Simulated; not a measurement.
Relaxation of a periodic cell of 17 atoms, Mg₈CuO₈ (host MgO, host structure Fm-3m, interstitial Cu), cell charge +1, to a largest force component of 0.03 eV/Å in at most 60 steps.

The calculation used DFT PBE-D3(BJ), scalar-relativistic, plane waves, PAW. Settings: PAW set soft_1, cutoff 420 eV, k mesh 3x3x3, gaussian smearing 0.02 eV, no spin polarisation.

```xyz
17
Lattice="0.0000 4.2820 4.2820 4.2820 0.0000 4.2820 4.2820 4.2820 0.0000" Properties=species:S:1:pos:R:3
Mg 0.000 0.000 0.000
O 2.141 2.141 2.141
Mg 2.141 2.141 0.000
O 4.282 4.282 2.141
Mg 2.141 0.000 2.141
O 4.282 2.141 4.282
Mg 4.282 2.141 2.141
O 6.423 4.282 4.282
Mg 0.000 2.141 2.141
O 2.141 4.282 4.282
Mg 2.141 4.282 2.141
O 4.282 6.423 4.282
Mg 2.141 2.141 4.282
O 4.282 4.282 6.423
Mg 4.282 4.282 4.282
O 6.423 6.423 6.423
Cu 3.168 3.251 3.294
```

Question: Where does it end, and by what steps?

Answer: It converged. Limits of this set-up: a small cell, in which the defect meets its images, charged cell in a uniform background, uncorrected. After 4 steps the energy has fallen by 5.045 eV; Mg13 moved furthest, 0.25 Å.

```tsv
step	energy less start (eV)	largest force component (eV/Å)	accepted
0	0.0000	6.566	yes
1	-3.8174	2.699	yes
2	-4.9923	0.492	yes
3	-5.0411	0.094	yes
4	-5.0452	0.004	yes
```

```xyz
17
Lattice="0.0000 4.2820 4.2820 4.2820 0.0000 4.2820 4.2820 4.2820 0.0000" Properties=species:S:1:pos:R:3
Mg 0.007 0.012 0.014
O 2.080 2.085 2.088
Mg 2.129 2.134 0.014
O 4.337 4.342 2.088
Mg 2.129 0.012 2.136
O 4.337 2.085 4.345
Mg 4.422 2.001 2.003
O 6.421 4.284 4.287
Mg 0.007 2.134 2.136
O 2.080 4.343 4.345
Mg 1.996 4.427 2.003
O 4.279 6.425 4.287
Mg 1.996 2.000 4.429
O 4.280 4.284 6.428
Mg 4.422 4.427 4.429
O 6.420 6.425 6.428
Cu 3.209 3.214 3.217
```

Time of the run: 32 s on 2 threads of Intel(R) Xeon(R) 6975P-C (Granite Rapids), on a shared host, peak memory 0.67 GiB.
